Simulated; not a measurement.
# Al2InN3: symmetry broken, then relaxed

This session takes Al2InN3 and sets out to disturb the structure and relax it again.

Method: DFT PBEsol, scalar-relativistic, plane waves, PAW.

2 further runs of the same task are left out: 1 that didn't finish, 1 set aside as unsound or not needed.

## (1) The structure to begin with

The structure is orthorhombic, space group Cmc2_1 (No. 36). The conventional cell has a = 9.757 Å, b = 5.611 Å, c = 5.207 Å, α = 90.00°, β = 90.00°, γ = 90.00°. Around Al (site symmetry 1) lie 4 N at 1.89 to 1.90 Å. In (site symmetry m) has 4 N at 2.16 to 2.18 Å in its first shell of neighbours. Around N (site symmetry 1) lie 3 Al at 1.89 to 1.90 Å and 1 In at 2.16 Å. N (site symmetry m) has 2 Al at 1.89 Å and 2 In at 2.16 to 2.18 Å in its first shell of neighbours.

Structure file:

```
Al In N
1.0
     4.87859   -2.80547    0.00000
     4.87859    2.80547    0.00000
     0.00000    0.00000    5.20737
Al In N
4 2 6
Direct
  0.00796 0.33500 0.99166
  0.66500 0.99204 0.99166
  0.99204 0.66500 0.49166
  0.33500 0.00796 0.49166
  0.32216 0.67784 0.98716
  0.67784 0.32216 0.48716
  0.03539 0.33340 0.35624
  0.66660 0.96461 0.35624
  0.96461 0.66660 0.85624
  0.33340 0.03539 0.85624
  0.29999 0.70001 0.40504
  0.70001 0.29999 0.90504
```

It goes back to an entry of the Materials Project, which need not be the stable form.

This cell was relaxed beforehand with the same method: volume 11.88 Å³/atom, gap on the mesh 2.25 eV.

## (2) Zero of the scan

Input file input.yaml:

```yaml
crystal:
  lattice:
    - [4.8785906483, -2.8054713651, 0.0]
    - [4.8785906483, 2.8054713651, 0.0]
    - [0.0, 0.0, 5.2073727276]
  atoms:
    - { symbol: Al, position: [0.007956644, 0.33500487, 0.9916587943] }
    - { symbol: Al, position: [0.66499513, 0.992043356, 0.9916587943] }
    - { symbol: Al, position: [0.992043356, 0.66499513, 0.4916587943] }
    - { symbol: Al, position: [0.33500487, 0.007956644, 0.4916587943] }
    - { symbol: In, position: [0.3221647636, 0.6778352364, 0.9871632691] }
    - { symbol: In, position: [0.6778352364, 0.3221647636, 0.4871632691] }
    - { symbol: "N", position: [0.0353888602, 0.3333966182, 0.356239675] }
    - { symbol: "N", position: [0.6666033818, 0.9646111398, 0.356239675] }
    - { symbol: "N", position: [0.9646111398, 0.6666033818, 0.856239675] }
    - { symbol: "N", position: [0.3333966182, 0.0353888602, 0.856239675] }
    - { symbol: "N", position: [0.2999935018, 0.7000064982, 0.4050397623] }
    - { symbol: "N", position: [0.7000064982, 0.2999935018, 0.9050397623] }
basis:
  ecutwfc: 420
kpoints:
  mp_grid: { grid: [6, 6, 4] }
hamiltonian:
  xc: pbesol
scf:
  occupations: { method: gaussian, width: 0.05 }
output:
  forces: true
  stress: true
  eigenvalues: true
  write_density: true
  write_potential: true
  elf: true
  volumetric_format: npy
```

Run with:

```console
> dft run input.yaml --threads 2 --pin off --max-ram 5120MiB --backend cpu --events-out ev --progress --plain --runs-dir out
```

What it wrote (excerpt; [...] marks lines left out):

```text
Warning: RAYON_NUM_THREADS=2 ignored (pool sized by the plan → 2); use --threads N
[...]
Pseudopotentials: kind: paw
Pseudopotential: Al, paw, valence charge 3, recommended cutoff 420 eV (normal), Al.paw
Pseudopotential: In, paw, valence charge 13, recommended cutoff 420 eV (normal), In.paw
Pseudopotential: N, paw, valence charge 5, recommended cutoff 420 eV (normal), N.paw
Functional definition: PBEsol
[...]
Crystal: 12 atoms, lattice volume = 142.544 Å³
Basis set: ecut = 420 eV, 2801 PW (Γ), exchange–correlation on 80×80×72 points (8 copies of the dense FFT grid, shifted against one another)
Bands: 46, of which v1, the nominal top of the filled ones, is band 34 counted from 1 (33 counted from 0)
[...]
E sigma→0 (E₀):  -15431.512458 eV
Fermi energy:    9.213839 eV
[...]
--- Forces (eV/Å), atoms counted from 1 ---
  atom   1  Al     0.00080502    -0.00106589     0.00156916
  atom   2  Al    -0.00080502    -0.00106589     0.00156916
  atom   3  Al    -0.00080502     0.00106589     0.00156916
  atom   4  Al     0.00080502     0.00106589     0.00156916
  atom   5  In     0.00000000     0.00091410     0.00053776
  atom   6  In     0.00000000    -0.00091410     0.00053776
  atom   7  N      0.00004751    -0.00073712    -0.00168468
  atom   8  N     -0.00004751    -0.00073712    -0.00168468
[...]
--- Stress (GPa, compression-positive) ---
       -0.000959       0.000000       0.000000
        0.000000       0.015759       0.000000
        0.000000       0.000000       0.013330
  P = ⅓ Tr σ = 0.0094 GPa (0.094 kbar)
--- Band table (eV; the first three rows and the last of 39) ---
[...]
```

Run time: 14 s. Hardware: 2 threads of Arm Neoverse V2, shared host; peak memory 0.49 GiB.

Axes a, b and c in the maps are those of this run's conventional cell (a, b, c = 9.757, 5.611, 5.207 Å).

Density in a lattice plane of the grid's cell (edges 9.76 and 5.21 Å, at 0.164 of the third edge), which holds Al and In and N.

Ten even steps from ' ' (0.06 e/Å³) to '@' (12.10 e/Å³):
```
                      ::==::                    
                                                
                                                
                                                
                        ..                      
      ..::::..        ..::..        ..::::..    
      ..::::            ..            ::::..    
                                                
                      ..::..                    
                      ++@@++                    
```
Columns run along the first of these edges and rows up along the second, over one cell in 24 and 10 even steps from the bottom left corner. Atoms in the plane (fractional): Al at (0.17, 0.99), Al at (0.83, 0.99), In at (0.50, 0.99), N at (0.18, 0.36), N at (0.82, 0.36).

ELF in the same plane.

Values, 6 rows by 12 columns:
```
0.70 0.55 0.07 0.45 0.54 0.18 0.26 0.18 0.54 0.45 0.07 0.55
0.19 0.12 0.07 0.11 0.23 0.11 0.14 0.11 0.23 0.11 0.07 0.12
0.27 0.24 0.75 0.77 0.15 0.77 0.74 0.77 0.15 0.77 0.75 0.24
0.15 0.55 0.33 0.81 0.18 0.71 0.62 0.71 0.18 0.81 0.33 0.55
0.09 0.24 0.85 0.56 0.07 0.17 0.21 0.17 0.07 0.56 0.85 0.24
0.75 0.62 0.05 0.22 0.37 0.24 0.00 0.24 0.37 0.22 0.05 0.62
```
Columns run along the first of these edges and rows up along the second, over one cell in 12 and 6 even steps from the bottom left corner. Atoms in the plane (fractional): Al at (0.17, 0.99), Al at (0.83, 0.99), In at (0.50, 0.99), N at (0.18, 0.36), N at (0.82, 0.36).

Both are smooth fields of the valence electrons: close to the nuclei they are not physical.

Maxima of ELF outside the ion cores: 0.89 on the N–Al line, 0.7 Å from N; 0.82 in the shell around N, 0.7 Å from N.

The reference gives a free energy of -15431.5125 eV, pressure 0.01 GPa, largest force 0.002 eV/Å and gap on the mesh 2.25 eV.

## (3) Changed: ecutrho_ratio 4, chi_scale 0.0, n_extra_bands 16

Changes to input.yaml since step 2:

```diff
@@ -20,2 +20,3 @@
   ecutwfc: 420
+  ecutrho_ratio: 4
 kpoints:
@@ -26,9 +27,7 @@
   occupations: { method: gaussian, width: 0.05 }
+  initial_density: { chi_scale: 0.0 }
+  n_extra_bands: 16
 output:
   forces: true
+  eigenvalues: true
   stress: true
-  eigenvalues: true
-  write_density: true
-  write_potential: true
-  elf: true
-  volumetric_format: npy
```

Run with:

```console
> dft run input.yaml --threads 2 --pin off --max-ram 5120MiB --backend cpu --events-out ev --progress --plain --runs-dir out
```

What it wrote (excerpt; [...] marks lines left out):

```text
Warning: RAYON_NUM_THREADS=2 ignored (pool sized by the plan → 2); use --threads N
scf.n_extra_bands = 16 over 34 filled bands (N_el = 68.0): the run solves 50 bands
[...]
[... 4 set-up lines as earlier in the session ...]
[...]
  atom   5  In     0.00000000     0.00098661     0.00046115
  atom   6  In     0.00000000    -0.00098661     0.00046115
  atom   7  N      0.00005585    -0.00074500    -0.00167505
  atom   8  N     -0.00005585    -0.00074500    -0.00167505
[...]
--- Stress (GPa, compression-positive) ---
       -0.001092       0.000000       0.000000
        0.000000       0.015710       0.000000
        0.000000       0.000000       0.013242
  P = ⅓ Tr σ = 0.0093 GPa (0.093 kbar)
--- Band table (eV; the first three rows and the last of 39) ---
[...]
```

Wall time 12 s (2 threads of Arm Neoverse V2, shared host); peak memory 0.48 GiB.

| run | ending | energy change | pressure (GPa) | gap (eV) | force (eV/Å) | cycles | time |
| --- | --- | --- | --- | --- | --- | --- | --- |
| step 2 | converged | 0 | 0.0 | 2.25 | 0.00 | 6 | 14 s |
| variant | converged | 0.0 meV/atom | 0.0 | 2.25 | 0.00 | 8 | 12 s |

The changed start and band count doesn't alter the result here (within 0.5 meV/atom).

## (4) Breaking the symmetry

All atoms moved at random, sigma 0.15 Å a component, cell strained at random, sigma 0.01. Displacements in the unstrained cell, with the mean shift removed:

| atom | ux (Å) | uy (Å) | uz (Å) |
| --- | --- | --- | --- |
| Al1 | -0.003 | -0.017 | -0.001 |
| Al2 | 0.142 | 0.016 | 0.139 |
| Al3 | 0.209 | -0.121 | -0.064 |
| Al4 | 0.074 | 0.101 | 0.050 |
| In5 | -0.146 | 0.127 | -0.027 |
| In6 | 0.087 | -0.126 | -0.043 |
| N7 | -0.268 | 0.172 | 0.091 |
| N8 | -0.021 | -0.006 | 0.092 |
| N9 | -0.142 | 0.074 | -0.184 |
| N10 | -0.023 | -0.084 | -0.033 |
| N11 | 0.123 | 0.105 | 0.022 |
| N12 | -0.033 | -0.242 | -0.041 |

Strain (xx, yy, zz, yz, xz, xy; engineering shear): (-0.0004, -0.0027, 0.0034, -0.0141, -0.0025, -0.0197).

## (5) Single point of the disturbed structure

Input file input.yaml:

```yaml
crystal:
  lattice:
    - [4.9040913157, -2.8461129576, 0.0138297138]
    - [4.8487813243, 2.7499313283, -0.025870446]
    - [-0.0064260956, -0.036844705, 5.2248263916]
  atoms:
    - { symbol: Al, position: [0.0106179734, 0.3317668826, 0.9914899484] }
    - { symbol: Al, position: [0.6766250963, 1.0094810173, 1.0183191351] }
    - { symbol: Al, position: [1.0349165131, 0.664896391, 0.4793314079] }
    - { symbol: Al, position: [0.3245269327, 0.0336383295, 0.5012603514] }
    - { symbol: In, position: [0.2845087339, 0.6855343548, 0.9818958822] }
    - { symbol: In, position: [0.7092036255, 0.3086761226, 0.4788471177] }
    - { symbol: "N", position: [-0.0226857962, 0.3366276192, 0.3737098965] }
    - { symbol: "N", position: [0.665590883, 0.9613058596, 0.3739099701] }
    - { symbol: "N", position: [0.9368818749, 0.6652554751, 0.8208336194] }
    - { symbol: "N", position: [0.346023247, 0.0180911899, 0.8499629208] }
    - { symbol: "N", position: [0.2940182291, 0.7312897295, 0.409252807] }
    - { symbol: "N", position: [0.7397726871, 0.2534370289, 0.8971868834] }
basis:
  ecutwfc: 420
kpoints:
  mp_grid: { grid: [6, 6, 4] }
hamiltonian:
  xc: pbesol
scf:
  occupations: { method: gaussian, width: 0.05 }
output:
  forces: true
  stress: true
  eigenvalues: true
  write_density: true
  write_potential: true
  elf: true
  volumetric_format: npy
```

Run with:

```console
> dft run input.yaml --threads 2 --pin off --max-ram 5120MiB --backend cpu --events-out ev --progress --plain --runs-dir out
```

What it wrote (excerpt; [...] marks lines left out):

```text
Warning: RAYON_NUM_THREADS=2 ignored (pool sized by the plan → 2); use --threads N
[...]
[... 5 set-up lines as earlier in the session ...]
[...]
Crystal: 12 atoms, lattice volume = 142.558 Å³
[...]
  atom   5  In     1.36476954    -1.17627663    -0.25804328
  atom   6  In   -10.60479187     6.19761088     4.82449005
  atom   7  N     14.01218781    -6.49902398    -5.37320206
  atom   8  N      0.73307797     0.12548566    -1.16188249
[...]
--- Stress (GPa, compression-positive) ---
       25.993509      -5.630037      -9.057410
       -5.630041      -0.893369       3.973789
       -9.057454       3.973806       3.242493
  P = ⅓ Tr σ = 9.4475 GPa (94.475 kbar)
--- Band table (eV; the first three rows and the last of 76) ---
[...]
```

Wall time 28 s (2 threads of Arm Neoverse V2, shared host); peak memory 0.62 GiB.

Density in a lattice plane of the grid's cell (edges 5.67 and 5.22 Å, at 0.332 of the third edge), which holds Al and In and N.

Ten even steps from '0' (0.04 e/Å³) to '9' (10.61 e/Å³):
```
000000000000000112110000
000000000000000122210000
000000000000000111110000
000000000000000000000000
000000000000000000000000
000000000000000000000000
000000000000000111100000
000000000000001355420000
100000000000002589731011
221000000000002589731122
321000000000001244311123
321000000000000011100123
210000000000000000000012
000000000000000000000000
000000000000000000000000
000000000000000000000000
000000000000000000000000
000000000000000011100000
```
Columns run along the first of these edges and rows up along the second, over one cell in 24 and 18 even steps from the bottom left corner. Atoms in the plane (fractional): Al at (0.01, 0.99), In at (0.71, 0.48), N at (0.98, 0.37).

ELF in the same plane.

Values, 12 rows by 12 columns:
```
0.02 0.04 0.22 0.17 0.09 0.13 0.45 0.77 0.64 0.75 0.88 0.37
0.08 0.16 0.18 0.12 0.06 0.08 0.36 0.73 0.74 0.79 0.78 0.37
0.09 0.12 0.11 0.08 0.04 0.05 0.20 0.51 0.66 0.65 0.45 0.15
0.06 0.07 0.08 0.07 0.04 0.06 0.14 0.17 0.17 0.17 0.14 0.08
0.43 0.34 0.22 0.12 0.07 0.11 0.19 0.24 0.13 0.16 0.22 0.31
0.78 0.75 0.56 0.23 0.10 0.15 0.20 0.16 0.00 0.02 0.21 0.67
0.33 0.78 0.65 0.26 0.09 0.13 0.17 0.22 0.03 0.05 0.30 0.64
0.28 0.73 0.56 0.18 0.06 0.09 0.14 0.22 0.29 0.25 0.46 0.63
0.85 0.76 0.42 0.11 0.04 0.06 0.10 0.13 0.16 0.16 0.45 0.81
0.82 0.66 0.28 0.09 0.05 0.07 0.11 0.13 0.13 0.11 0.20 0.61
0.08 0.09 0.16 0.13 0.09 0.12 0.26 0.45 0.54 0.52 0.35 0.12
0.04 0.02 0.17 0.19 0.11 0.16 0.42 0.72 0.78 0.82 0.82 0.16
```
Columns run along the first of these edges and rows up along the second, over one cell in 12 and 12 even steps from the bottom left corner. Atoms in the plane (fractional): Al at (0.01, 0.99), In at (0.71, 0.48), N at (0.98, 0.37).

Both are smooth fields of the valence electrons: close to the nuclei they are not physical.

The highest ELF values outside the cores: 0.90 on the N–Al line, 0.7 Å from N; 0.88 beside N, off the lines to its neighbours, 0.7 Å from N; 0.83 in the shell around N, 0.7 Å from N.

## (6) The same system, input altered

Changes to input.yaml since step 5:

```diff
@@ -20,2 +20,3 @@
   ecutwfc: 420
+  ecutrho_ratio: 6
 kpoints:
@@ -28,7 +29,4 @@
   forces: true
+  eigenvalues: true
   stress: true
-  eigenvalues: true
-  write_density: true
-  write_potential: true
-  elf: true
-  volumetric_format: npy
+total_charge: 1
```

Run with:

```console
> dft run input.yaml --threads 2 --pin off --max-ram 5120MiB --backend cpu --events-out ev --progress --plain --runs-dir out
```

What it wrote (excerpt; [...] marks lines left out):

```text
Warning: RAYON_NUM_THREADS=2 ignored (pool sized by the plan → 2); use --threads N
[...]
[... 5 set-up lines as earlier in the session ...]
[...]
Crystal: 12 atoms, lattice volume = 142.558 Å³
[...]
  atom   5  In     1.41697541    -1.07160046    -0.18415716
  atom   6  In   -10.54802031     6.24290912     4.70272111
  atom   7  N     13.56216896    -6.24313428    -5.15843340
  atom   8  N      0.70865502     0.04157988    -0.92330107
[...]
--- Stress (GPa, compression-positive) ---
       32.655792      -6.401201      -9.861112
       -6.401202       3.325639       3.793347
       -9.861155       3.793369       9.240248
  P = ⅓ Tr σ = 15.0739 GPa (150.739 kbar)
--- Band table (eV; the first three rows and the last of 76) ---
[...]
```

Wall time 23 s (2 threads of Arm Neoverse V2, shared host); peak memory 0.66 GiB.

## (7) A look at that input

The program finished normally. Convergence says nothing about whether the input makes sense.

The suspect setting: total_charge is 1. With this charge the calculation describes a differently charged system.

The way back: delete total_charge (the default then holds).

| run | ending | energy change | pressure (GPa) | gap (eV) | force (eV/Å) | cycles | time |
| --- | --- | --- | --- | --- | --- | --- | --- |
| step 5 | converged | - | 9.4 | 1.60 | 16.35 | 6 | 28 s |
| altered | converged | not comparable | 15.1 | 0.00 | 15.80 | 8 | 23 s |

Total energies don't compare across a change of charge; the pressure goes from 9.4 to 15.1 GPa, the Fermi level moves into a band, so no gap parts filled from empty levels (it was 1.60 eV) and the largest force goes from 16.35 to 15.80 eV/Å. The numerical grids changed too.

[end of part 1 of 3]
